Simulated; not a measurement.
# Cd3TeI4: one candidate of a structure search, part 2 of 4

Where does this trial cell of Cd3TeI4 go when cell and atoms are let free?

DFT PBE, scalar-relativistic, plane waves, PAW.

## Step 3: Coarse relaxation

File input.yaml:

```yaml
crystal:
  lattice:
    - [4.69376682, -6.63619808, 0.0]
    - [4.69376682, 6.63619808, 0.0]
    - [0.0, 0.0, 4.69339396]
  atoms:
    - { symbol: Cd, position: [0.0, 0.5, 0.5] }
    - { symbol: Cd, position: [0.5, 0.0, 0.5] }
    - { symbol: Cd, position: [0.5, 0.5, 0.0] }
    - { symbol: Te, position: [0.0, 0.0, 0.0] }
    - { symbol: I, position: [0.24555121, 0.75444879, 0.0] }
    - { symbol: I, position: [0.75444879, 0.24555121, 0.0] }
    - { symbol: I, position: [0.7587654, 0.7587654, 0.5] }
    - { symbol: I, position: [0.2412346, 0.2412346, 0.5] }
basis:
  ecutwfc: 420
kpoints:
  mp_grid: { grid: [2, 2, 4] }
hamiltonian:
  xc: pbe
scf:
  occupations: { method: gaussian, width: 0.1 }
  lower_state_search: "off"
output:
  forces: true
  stress: true
  eigenvalues: true
relax:
  adjacent_minimum: "off"
  f_tol: 0.04
  max_steps: 70
  cell: { stress_tol: 0.4 }
```

The run is started by

```console
$ dft run input.yaml --threads 1 --pin off --max-ram 2560MiB --backend cpu --events-out ev --progress --plain --runs-dir out
```

Log:

```text
Warning: RAYON_NUM_THREADS=1 ignored (pool sized by the plan → 1); use --threads N
Engine: dft, x86_64-unknown-linux-gnu
Pseudopotentials: kind: paw
Pseudopotential: Cd, paw, valence charge 20, recommended cutoff 420 eV (normal), Cd.paw
Pseudopotential: Te, paw, valence charge 16, recommended cutoff 420 eV (normal), Te.paw
Pseudopotential: I, paw, valence charge 17, recommended cutoff 420 eV (normal), I.paw
Functional definition: PBE
  parameter kappa = 0.804
  parameter beta = 0.06672455060314922
  exchange = pbe_x(kappa = kappa, mu = beta*pi^2/3)
  correlation = pbe_c(beta = beta)
Crystal: 8 atoms, lattice volume = 292.387 Å³
Basis set: ecut = 420 eV, 5795 PW (Γ), exchange–correlation on 120×120×64 points (8 copies of the dense FFT grid, shifted against one another)
Bands: 87, of which v1, the nominal top of the filled ones, is band 72 counted from 1 (71 counted from 0)
Symmetry: 8 space group operations
Space group: Cmmm (ITA 65), of the structure as read, at distance tolerance 6.6e-5 Å
k-points: 9 of 16
Non-local potential: Cd, projectors of the file, l = 0: 3, l = 1: 2, l = 2: 2, l = 3: 1
Non-local potential: Te, projectors of the file, l = 0: 2, l = 1: 2, l = 2: 2, l = 3: 2
Non-local potential: I, projectors of the file, l = 0: 2, l = 1: 2, l = 2: 2, l = 3: 2
PAW form: soft (Blöchl's): semilocal exchange-correlation on the pseudo side does not see the compensation charge
PAW one-centre angular grid: Cd, 590 points (default); XC on 64 Gauss nodes
PAW one-centre angular grid: Te, 590 points (default); XC on 64 Gauss nodes
PAW one-centre angular grid: I, 590 points (default); XC on 64 Gauss nodes
Initial density: superposition of atomic densities (neutral atoms: chi_scale 0, normalization atom), corrected by the library's trained network
Initial wavefunctions: pseudopotential atomic-orbital guess
Functional: x = pbe(κ = 0.804, μ = 0.2195149727645171), c = pbe(β = 0.06672455060314922)
SCF iter   1: F=—  HF=-61794.702466 eV  |F-HF|=—  |Δ(HF+E_count)|=         —  Δρ=5.20e-3  dr2=3.69e-1  ethr=1.77e-3  ⟨swp⟩=6.8  Hψ=3020  notcnv=0  defer=15
preconditioner: auto → LDOS  [metal: Δε(μ)=0.062 eV  Ē_g=10.387 eV  σ=0.100 eV  W_gap=0.32  n_scr=64 (ndim 8)  ℏωp=18.2 eV  f_vac=0.087  D(μ)=9.38/eV (n_scr^D=64)  β→1.0]
SCF iter   2: F=—  HF=-61794.669815 eV  |F-HF|=—  |Δ(HF+E_count)|=   3.27e-2  Δρ=2.82e-3  dr2=2.85e-2  ethr=2.56e-4  ⟨swp⟩=2.0  Hψ=1219  notcnv=0  defer=34
SCF iter   3: F=—  HF=-61794.666819 eV  |F-HF|=—  |Δ(HF+E_count)|=   3.00e-3  Δρ=1.23e-3  dr2=1.60e-2  ethr=1.98e-5  ⟨swp⟩=2.0  Hψ=1074  notcnv=0  defer=34
SCF iter   4: F=—  HF=-61794.665140 eV  |F-HF|=—  |Δ(HF+E_count)|=   1.68e-3  Δρ=4.51e-4  dr2=1.51e-3  ethr=1.11e-5  ⟨swp⟩=2.3  Hψ=1020  notcnv=0  defer=34
SCF iter   5: F=—  HF=-61794.664998 eV  |F-HF|=—  |Δ(HF+E_count)|=   1.41e-4  Δρ=2.72e-4  dr2=6.64e-4  ethr=1.05e-6  ⟨swp⟩=2.0  Hψ=1039  notcnv=0  defer=34
SCF iter   6: F=—  HF=-61794.664885 eV  |F-HF|=—  |Δ(HF+E_count)|=   1.13e-4  Δρ=1.09e-4  dr2=1.04e-4  ethr=4.61e-7  ⟨swp⟩=2.0  Hψ=980  notcnv=0  defer=34
SCF iter   7: F=—  HF=-61794.664852 eV  |F-HF|=—  |Δ(HF+E_count)|=   3.30e-5  Δρ=3.87e-5  dr2=1.05e-5  ethr=7.21e-8  ⟨swp⟩=2.0  Hψ=992  notcnv=0  defer=34
SCF iter   8: F=—  HF=-61794.665002 eV  |F-HF|=—  |Δ(HF+E_count)|=   1.50e-4  Δρ=2.31e-5  dr2=2.03e-6  ethr=7.26e-9  ⟨swp⟩=2.0  Hψ=1176  notcnv=0  defer=33
SCF iter   9: F=—  HF=-61794.665002 eV  |F-HF|=—  |Δ(HF+E_count)|=   4.86e-7  Δρ=5.18e-6  dr2=1.46e-7  ethr=1.41e-9  ⟨swp⟩=2.0  Hψ=1335  notcnv=0  defer=33
SCF iter  10: F=-61794.665002 eV  HF=-61794.665002 eV  |F-HF|=4.44e-10  |Δ(HF+E_count)|=   9.66e-9  Δρ=1.73e-6  dr2=1.03e-8  ethr=6.94e-11  ⟨swp⟩=13.6  Hψ=4107  notcnv=0
SCF 1 converged in 10 iterations: F = -61794.665002 eV  dr2 = 1.03e-8
relax step   1: F+E_penalty+E_count = -61794.66500164 eV  Δ(F+E_penalty+E_count) = +0.000e0 eV  max|allowed force component| = 7.834e-1 eV/Å  Δτ_max = 0.0000 Å  P = -0.438 GPa  Ω = 292.387 Å³  (10 SCF iters, dr2 threshold 1.00e-7 eV, accepted)
Crystal: 8 atoms, lattice volume = 288.920 Å³
Basis set: ecut = 420 eV, 5623 PW (Γ), exchange–correlation on 120×120×64 points (8 copies of the dense FFT grid, shifted against one another)
Initial density: handed on by an earlier stage of this run
Initial wavefunctions: those handed on with the density
iter 1 solved again at ethr=2.82e-3 eV; its pass at ethr=3.10e-3 eV (dr2=4.05e0 eV) is discarded
SCF iter   1: F=—  HF=-61795.685988 eV  |F-HF|=—  |Δ(HF+E_count)|=         —  Δρ=1.58e-2  dr2=4.10e0  ethr=2.82e-3  ⟨swp⟩=1.7  Hψ=3675  notcnv=0
preconditioner: auto → LDOS  [insulator: Δε(μ)=0.107 eV  Ē_g=10.469 eV  σ=0.100 eV  W_gap=0.55  n_scr=64 (ndim 8)  ℏωp=18.3 eV  f_vac=0.081  D(μ)=4.98/eV (n_scr^D=30)  ε∞_Penn≈4.0  β→1.0]
SCF iter   2: F=—  HF=-61795.746582 eV  |F-HF|=—  |Δ(HF+E_count)|=   6.06e-2  Δρ=1.95e-2  dr2=3.10e0  ethr=2.82e-3  ⟨swp⟩=4.0  Hψ=1833  notcnv=0  defer=17
SCF iter   3: F=—  HF=-61795.223438 eV  |F-HF|=—  |Δ(HF+E_count)|=   5.23e-1  Δρ=6.39e-3  dr2=3.52e-1  ethr=2.16e-3  ⟨swp⟩=3.0  Hψ=1007  notcnv=0  defer=66
SCF iter   4: F=—  HF=-61795.165985 eV  |F-HF|=—  |Δ(HF+E_count)|=   5.75e-2  Δρ=9.12e-4  dr2=1.11e-2  ethr=2.45e-4  ⟨swp⟩=3.1  Hψ=1088  notcnv=0  defer=66
SCF iter   5: F=—  HF=-61795.164846 eV  |F-HF|=—  |Δ(HF+E_count)|=   1.14e-3  Δρ=2.62e-4  dr2=4.43e-4  ethr=7.74e-6  ⟨swp⟩=2.0  Hψ=935  notcnv=0  defer=66
SCF iter   6: F=—  HF=-61795.164895 eV  |F-HF|=—  |Δ(HF+E_count)|=   4.89e-5  Δρ=1.07e-4  dr2=7.60e-5  ethr=3.08e-7  ⟨swp⟩=2.0  Hψ=1324  notcnv=0  defer=66
SCF iter   7: F=—  HF=-61795.164888 eV  |F-HF|=—  |Δ(HF+E_count)|=   7.39e-6  Δρ=4.96e-5  dr2=1.03e-5  ethr=5.28e-8  ⟨swp⟩=2.2  Hψ=1259  notcnv=0  defer=66
SCF iter   8: F=—  HF=-61795.164886 eV  |F-HF|=—  |Δ(HF+E_count)|=   1.48e-6  Δρ=1.91e-5  dr2=2.33e-6  ethr=7.15e-9  ⟨swp⟩=2.0  Hψ=1170  notcnv=0  defer=66
SCF iter   9: F=-61795.164886 eV  HF=-61795.164886 eV  |F-HF|=4.07e-8  |Δ(HF+E_count)|=   3.30e-7  Δρ=6.00e-6  dr2=1.22e-7  ethr=5.56e-10  ⟨swp⟩=13.7  Hψ=3839  notcnv=0
SCF 2 converged in 9 iterations: F = -61795.164886 eV  dr2 = 1.22e-7
relax step   2: F+E_penalty+E_count = -61795.16488588 eV  Δ(F+E_penalty+E_count) = -4.999e-1 eV  max|allowed force component| = 4.550e-1 eV/Å  Δτ_max = 0.1950 Å  P = -0.895 GPa  Ω = 288.920 Å³  energy of the carried Pulay correction = +5.899e-4 eV  (9 SCF iters, dr2 threshold 8.00e-7 eV, accepted)
Crystal: 8 atoms, lattice volume = 272.055 Å³
Basis set: ecut = 420 eV, 5381 PW (Γ), exchange–correlation on 120×120×64 points (8 copies of the dense FFT grid, shifted against one another)
iter 1 solved again at ethr=1.61e-3 eV; its pass at ethr=3.10e-3 eV (dr2=2.31e0 eV) is discarded
SCF iter   1: F=—  HF=-61795.633983 eV  |F-HF|=—  |Δ(HF+E_count)|=         —  Δρ=1.30e-2  dr2=2.31e0  ethr=1.61e-3  ⟨swp⟩=1.9  Hψ=3645  notcnv=0
preconditioner: auto → LDOS  [metal: Δε(μ)=0.147 eV  Ē_g=10.807 eV  σ=0.100 eV  W_gap=0.50  n_scr=64 (ndim 8)  ℏωp=18.8 eV  f_vac=0.070  D(μ)=4.52/eV (n_scr^D=30)  β→1.0]
SCF iter   2: F=—  HF=-61795.524671 eV  |F-HF|=—  |Δ(HF+E_count)|=   1.09e-1  Δρ=1.35e-2  dr2=7.14e-1  ethr=1.60e-3  ⟨swp⟩=4.0  Hψ=1641  notcnv=0
SCF iter   3: F=—  HF=-61795.293610 eV  |F-HF|=—  |Δ(HF+E_count)|=   2.31e-1  Δρ=2.65e-3  dr2=5.62e-2  ethr=4.96e-4  ⟨swp⟩=3.0  Hψ=1589  notcnv=0  defer=61
SCF iter   4: F=—  HF=-61795.284950 eV  |F-HF|=—  |Δ(HF+E_count)|=   8.66e-3  Δρ=1.03e-3  dr2=8.41e-3  ethr=3.90e-5  ⟨swp⟩=2.0  Hψ=870  notcnv=0  defer=61
SCF iter   5: F=—  HF=-61795.283510 eV  |F-HF|=—  |Δ(HF+E_count)|=   1.44e-3  Δρ=4.44e-4  dr2=7.61e-4  ethr=5.84e-6  ⟨swp⟩=2.0  Hψ=1345  notcnv=0  defer=61
SCF iter   6: F=—  HF=-61795.283536 eV  |F-HF|=—  |Δ(HF+E_count)|=   2.62e-5  Δρ=2.16e-4  dr2=1.44e-4  ethr=5.29e-7  ⟨swp⟩=2.0  Hψ=1367  notcnv=0  defer=61
SCF iter   7: F=—  HF=-61795.283508 eV  |F-HF|=—  |Δ(HF+E_count)|=   2.84e-5  Δρ=4.87e-5  dr2=1.76e-5  ethr=9.99e-8  ⟨swp⟩=2.0  Hψ=1383  notcnv=0  defer=61
SCF iter   8: F=—  HF=-61795.283507 eV  |F-HF|=—  |Δ(HF+E_count)|=   5.59e-7  Δρ=1.35e-5  dr2=8.74e-7  ethr=1.22e-8  ⟨swp⟩=2.0  Hψ=1013  notcnv=0  defer=61
SCF iter   9: F=-61795.283508 eV  HF=-61795.283508 eV  |F-HF|=4.22e-10  |Δ(HF+E_count)|=   4.16e-7  Δρ=4.35e-6  dr2=6.28e-8  ethr=5.56e-10  ⟨swp⟩=12.1  Hψ=3860  notcnv=0
SCF 3 converged in 9 iterations: F = -61795.283508 eV  dr2 = 6.28e-8
relax step   3: F+E_penalty+E_count = -61795.28350779 eV  Δ(F+E_penalty+E_count) = -1.186e-1 eV  max|allowed force component| = 2.486e-1 eV/Å  Δτ_max = 0.1951 Å  P = +0.887 GPa  Ω = 272.055 Å³  energy of the carried Pulay correction = +3.589e-3 eV  (9 SCF iters, dr2 threshold 8.00e-7 eV, accepted)
[... 13 lines left out ...]
relax step   4: F+E_penalty+E_count = -61795.32312514 eV  Δ(F+E_penalty+E_count) = -3.962e-2 eV  max|allowed force component| = 6.785e-2 eV/Å  Δτ_max = 0.0620 Å  P = -0.143 GPa  Ω = 280.184 Å³  energy of the carried Pulay correction = +2.116e-3 eV  (8 SCF iters, dr2 threshold 8.00e-7 eV, accepted)
[... 11 lines left out ...]
relax step   5: F+E_penalty+E_count = -61795.32929180 eV  Δ(F+E_penalty+E_count) = -6.167e-3 eV  max|allowed force component| = 2.646e-2 eV/Å  Δτ_max = 0.0131 Å  P = -0.039 GPa  Ω = 279.344 Å³  energy of the carried Pulay correction = +2.265e-3 eV  (6 SCF iters, dr2 threshold 4.02e-7 eV, accepted)
Basis set: ecut = 420 eV, 5499 PW (Γ), exchange–correlation on 108×108×64 points (8 copies of the dense FFT grid, shifted against one another)
Initial wavefunctions: pseudopotential atomic-orbital guess (no wavefunctions were taken with the density)
iter 1 solved again at ethr=4.21e-7 eV; its pass at ethr=3.10e-3 eV (dr2=6.06e-4 eV) is discarded
SCF iter   1: F=—  HF=-61795.326723 eV  |F-HF|=—  |Δ(HF+E_count)|=         —  Δρ=7.58e-5  dr2=2.92e-6  ethr=4.21e-7  ⟨swp⟩=3.3  Hψ=5102  notcnv=0
preconditioner: auto → LDOS  [insulator: Δε(μ)=0.136 eV  Ē_g=10.683 eV  σ=0.100 eV  W_gap=0.66  n_scr=64 (ndim 8)  ℏωp=18.6 eV  f_vac=0.075  D(μ)=4.92/eV (n_scr^D=30)  ε∞_Penn≈4.0  β→1.0]
SCF iter   2: F=—  HF=-61795.326944 eV  |F-HF|=—  |Δ(HF+E_count)|=   2.21e-4  Δρ=3.91e-5  dr2=2.62e-6  ethr=2.03e-9  ⟨swp⟩=2.9  Hψ=1525  notcnv=0
SCF iter   3: F=—  HF=-61795.326943 eV  |F-HF|=—  |Δ(HF+E_count)|=   9.65e-7  Δρ=1.48e-5  dr2=4.46e-7  ethr=1.82e-9  ⟨swp⟩=2.0  Hψ=1426  notcnv=0
SCF iter   4: F=—  HF=-61795.326943 eV  |F-HF|=—  |Δ(HF+E_count)|=   1.41e-7  Δρ=3.16e-6  dr2=3.08e-8  ethr=3.09e-10  ⟨swp⟩=2.0  Hψ=1369  notcnv=0
SCF iter   5: F=-61795.326943 eV  HF=-61795.326943 eV  |F-HF|=3.17e-9  |Δ(HF+E_count)|=   5.86e-9  Δρ=8.79e-7  dr2=4.75e-9  ethr=3.56e-12  ⟨swp⟩=6.2  Hψ=3620  notcnv=0
SCF 6 converged in 5 iterations: F = -61795.326943 eV  dr2 = 4.75e-9
relax step   6: F+E_penalty+E_count = -61795.32694262 eV  Δ(F+E_penalty+E_count) = +2.349e-3 eV  max|allowed force component| = 2.606e-2 eV/Å  Δτ_max = 0.0000 Å  P = -0.038 GPa  Ω = 279.344 Å³  stress off target by 2.61e-1 GPa  SCF on the basis re-selected at this cell (its energy is not comparable with the rows above)  (5 SCF iters)
basis re-selected at this cell: Δ(F+E_penalty+E_count) = +2.349e-3 eV, ΔP = +0.001 GPa vs the last step (what re-selecting the basis moved, of the pressure what is left beyond the Pulay correction that the steps carried, after the strain that the cell walked since its last selection, with what the two solves' SCF thresholds leave and, on support functions, any second-order correction that the steps lacked; it is no measure of the basis error at this ecutwfc). The dense FFT grid was sized anew with the basis: this SCF ran on 54×54×32 points, the steps before it on 60×60×32, so part of this shift can come from that change (see relax.cell in the input reference). This SCF's stress stands 2.61e-1 GPa from its target on what of the cell is left free (relax.cell.stress_tol is 4.00e-1 GPa) and its largest allowed force component is 2.61e-2 eV/Å (relax.f_tol is 4.00e-2 eV/Å): within both
SCF converged after 5 iterations
Free energy (F): -61795.326943 eV
Harris-Foulkes:  -61795.326943 eV  (|F-HF|=3.17e-9)
Internal energy: -61795.302344 eV  (E = F + TS)
E sigma→0 (E₀):  -61795.314643 eV
Entropy (-TS):   -0.024599 eV (-3.075 meV/atom)
Fermi energy:    8.095547 eV
--- Per-component energies (eV) ---
  E_band       = -3268.438677
  E_kinetic    = 2447.333861
  E_local      = -20338.563622  (includes V_loc(G=0)·N_el)
  E_nonlocal   = -577.116983
  E_hartree    = 10069.863938
  E_xc         = -1162.945274
  E_vxc        = -1277.975498  (∫ρ·V_xc dr)
  E_paw        = -36173.864251  (= ΣΔE_a)
  E_vpaw       = -3661.841936  (= ΣTr[D̂ρ^β])
  E_aug_tail   = -0.000154  (compensation charges beyond the density's cutoff)
  E_ewald      = -16060.009857
  E_smearing   = -0.024599  (= −TS)
  E_closure    = -0.000000  (closes the sum)
  Σ components = -61795.326943   (vs F -61795.326943, Δ=0.00e0)
--- Forces (eV/Å), atoms counted from 1 ---
  atom   1  Cd     0.00000000     0.00000000     0.00000000
  atom   2  Cd     0.00000000    -0.00000000     0.00000000
  atom   3  Cd    -0.00000000     0.00000000     0.00000000
  atom   4  Te     0.00000000     0.00000000     0.00000000
  atom   5  I      0.00000000    -0.00108781     0.00000000
  atom   6  I      0.00000000     0.00108781     0.00000000
  atom   7  I     -0.02605732     0.00000000     0.00000000
  atom   8  I      0.02605732     0.00000000     0.00000000
  max |Σ_I F_I| component: 3.47e-18 eV/Å
--- Stress (GPa, compression-positive) ---
       -0.013642       0.000000       0.000000
        0.000000       0.159655       0.000000
        0.000000       0.000000      -0.260694
  P = ⅓ Tr σ = -0.0382 GPa (-0.382 kbar)
--- Band table (eV; the first three rows and the last of 9) ---
  k-point 0: bands = ["-94.7503", "-94.5081", "-94.5081", "-55.8236", "-55.8107", "-55.8094", "-55.5753", "-55.5753", "-55.5743", "-55.5743", "-55.5658", "-55.5658", "-37.7391", "-37.7391", "-37.7386", "-37.7385", "-37.7279", "-37.7279", "-37.7259", "-37.7257", "-37.7243", "-37.7243", "-37.7229", "-37.7229", "-37.7218", "-37.7218", "-37.7112", "-37.7111", "-37.7072", "-37.7071", "-37.7016", "-37.7014", "-28.1651", "-28.1622", "-28.1007", "-28.0781", "-28.0626", "-5.6737", "-5.2407", "-5.2015", "-5.1854", "-1.9802", "-0.7862", "-0.7366", "-0.6702", "-0.6597", "-0.6426", "-0.5097", "-0.4948", "-0.4251", "-0.4174", "-0.3824", "-0.3813", "-0.3683", "-0.3682", "-0.3678", "-0.2968", "2.6022", "3.2256", "3.2671", "4.3489", "4.4699", "5.1734", "5.4184", "5.4211", "5.5706", "5.6496", "5.6787", "5.6953", "6.2125", "7.4947", "7.8467", "7.8909", "9.0469", "9.8844", "10.3380", "10.6436", "11.4746", "11.6884", "12.2885", "12.8065", "12.8822", "13.8007", "13.8053", "14.0706", "14.4313", "14.5221"]
  k-point 1: bands = ["-94.7503", "-94.5081", "-94.5081", "-55.8236", "-55.8108", "-55.8094", "-55.5753", "-55.5753", "-55.5743", "-55.5743", "-55.5658", "-55.5658", "-37.7391", "-37.7391", "-37.7386", "-37.7385", "-37.7279", "-37.7279", "-37.7258", "-37.7256", "-37.7243", "-37.7243", "-37.7230", "-37.7229", "-37.7218", "-37.7217", "-37.7112", "-37.7112", "-37.7072", "-37.7071", "-37.7016", "-37.7014", "-28.1650", "-28.1623", "-28.1007", "-28.0782", "-28.0625", "-5.5219", "-5.2143", "-5.1723", "-5.1548", "-1.9615", "-0.7325", "-0.7116", "-0.6584", "-0.6533", "-0.6371", "-0.4786", "-0.4712", "-0.4160", "-0.3992", "-0.3872", "-0.3843", "-0.3804", "-0.3696", "-0.3635", "-0.3435", "2.8298", "2.9666", "3.5773", "3.8124", "4.3192", "4.5787", "4.5866", "4.7640", "5.2675", "5.2817", "5.3751", "5.5242", "7.3864", "7.6490", "7.7538", "8.4397", "8.5134", "9.8206", "10.9589", "11.6012", "11.7823", "12.2720", "12.6093", "12.6391", "12.9130", "13.0234", "13.6246", "13.7433", "14.0488", "14.4554"]
  k-point 2: bands = ["-94.7503", "-94.5081", "-94.5081", "-55.8236", "-55.8108", "-55.8094", "-55.5753", "-55.5753", "-55.5743", "-55.5743", "-55.5658", "-55.5658", "-37.7391", "-37.7391", "-37.7386", "-37.7385", "-37.7279", "-37.7279", "-37.7258", "-37.7255", "-37.7243", "-37.7243", "-37.7230", "-37.7229", "-37.7217", "-37.7216", "-37.7112", "-37.7112", "-37.7072", "-37.7071", "-37.7015", "-37.7014", "-28.1648", "-28.1624", "-28.1007", "-28.0782", "-28.0624", "-5.2700", "-5.2309", "-5.1876", "-5.1241", "-1.9740", "-0.7222", "-0.6674", "-0.6465", "-0.6131", "-0.6038", "-0.5235", "-0.4601", "-0.4572", "-0.4036", "-0.3957", "-0.3874", "-0.3674", "-0.3538", "-0.3401", "-0.2759", "2.8521", "3.1891", "3.5332", "3.5511", "3.7993", "3.9716", "4.0806", "4.2379", "4.6902", "5.5079", "5.5793", "5.7065", "7.5467", "7.7904", "7.9716", "8.0372", "9.1040", "9.1055", "10.5498", "11.2840", "11.9676", "12.0752", "12.7487", "12.7763", "13.0500", "13.2300", "13.4603", "14.6689", "14.6739", "15.0124"]
  k-point 8: bands = ["-94.7503", "-94.5081", "-94.5081", "-55.8236", "-55.8108", "-55.8094", "-55.5753", "-55.5753", "-55.5743", "-55.5743", "-55.5658", "-55.5658", "-37.7391", "-37.7391", "-37.7386", "-37.7385", "-37.7279", "-37.7279", "-37.7258", "-37.7255", "-37.7243", "-37.7243", "-37.7230", "-37.7229", "-37.7216", "-37.7216", "-37.7112", "-37.7112", "-37.7072", "-37.7071", "-37.7015", "-37.7014", "-28.1648", "-28.1624", "-28.1007", "-28.0782", "-28.0624", "-5.2386", "-5.2153", "-5.2059", "-5.1480", "-1.9938", "-0.7597", "-0.6826", "-0.6643", "-0.6378", "-0.6037", "-0.5057", "-0.5040", "-0.3966", "-0.3841", "-0.3836", "-0.3761", "-0.3672", "-0.3402", "-0.3370", "-0.2547", "2.6427", "2.9461", "3.1640", "3.1728", "4.3402", "4.3993", "4.4497", "4.6899", "5.5705", "5.6047", "5.6442", "5.6888", "6.1285", "7.4491", "7.5521", "7.8688", "9.1364", "9.6476", "10.1277", "10.7157", "11.3331", "11.6884", "11.9711", "13.3081", "13.4447", "13.4637", "14.3188", "14.4047", "14.5821", "15.6919"]
--- Relaxed structure (5 steps of the walk, 5 accepted, 1 SCFs on fresh bases) ---
  F+E_penalty+E_count = -61795.32694262 eV   max|allowed force component| = 2.606e-2 eV/Å   (the final SCF, on the basis selected at the relaxed cell)
  cell:  # Å, volume = 279.3440 Å³
    - [4.650946161533065, -6.603377334201334, 0.0]
    - [4.650946161533065, 6.603377334201334, 0.0]
    - [0.0, 0.0, 4.5478059261695005]
  atoms:
    - { symbol: Cd, position: [2.7755575615628914e-17, 0.5, 0.49999999999999994] }
    - { symbol: Cd, position: [0.5, 2.7755575615628914e-17, 0.49999999999999994] }
    - { symbol: Cd, position: [0.5, 0.5, 0.0] }
    - { symbol: Te, position: [-8.844956744519161e-20, 4.2252037228489797e-20, 0.0] }
    - { symbol: I, position: [0.27088394831374574, 0.7291160516862543, 0.0] }
    - { symbol: I, position: [0.7291160516862543, 0.27088394831374574, 0.0] }
    - { symbol: I, position: [0.7261257705151413, 0.7261257705151413, 0.49999999999999994] }
    - { symbol: I, position: [0.27387422948485857, 0.27387422948485857, 0.49999999999999994] }
```

It took 50 s on 1 thread of Intel Xeon 6975P-C (Granite Rapids), shared host; peak memory 0.72 GiB.

Step by step:

```
step  E - E(step 1) (eV/cell)  largest force component (eV/Å)  pressure (GPa)  volume (Å³)
   1                   0.0000                          0.7834           -0.44       292.39
   2                  -0.4999                          0.4550           -0.89       288.92
   3                  -0.6185                          0.2486            0.89       272.05
   4                  -0.6581                          0.0679           -0.14       280.18
   5                  -0.6643                          0.0265           -0.04       279.34
   6                  -0.6619                          0.0261           -0.04       279.34
```

Step 1 is the start. Step 6 repeats the geometry before it on a plane-wave basis chosen anew for that cell, so its energy need not be comparable with the rows above.

Lengths and angles in the start's conventional setting:

|  | before | after | change |
| --- | --- | --- | --- |
| a (Å) | 9.388 | 9.302 | -0.9 % |
| b (Å) | 13.272 | 13.207 | -0.5 % |
| c (Å) | 4.693 | 4.548 | -3.1 % |
| volume (Å³/atom) | 36.55 | 34.92 | -4.5 % |
| shortest distance (Å) | 3.259 | 3.026 | -7.2 % |
| space group (0.01 Å) | Cmmm | Cmmm | same |

Forces and stress were held to the start's 8 operations: a distortion of lower symmetry was not tested.

(Continued in part 3 of 4.)
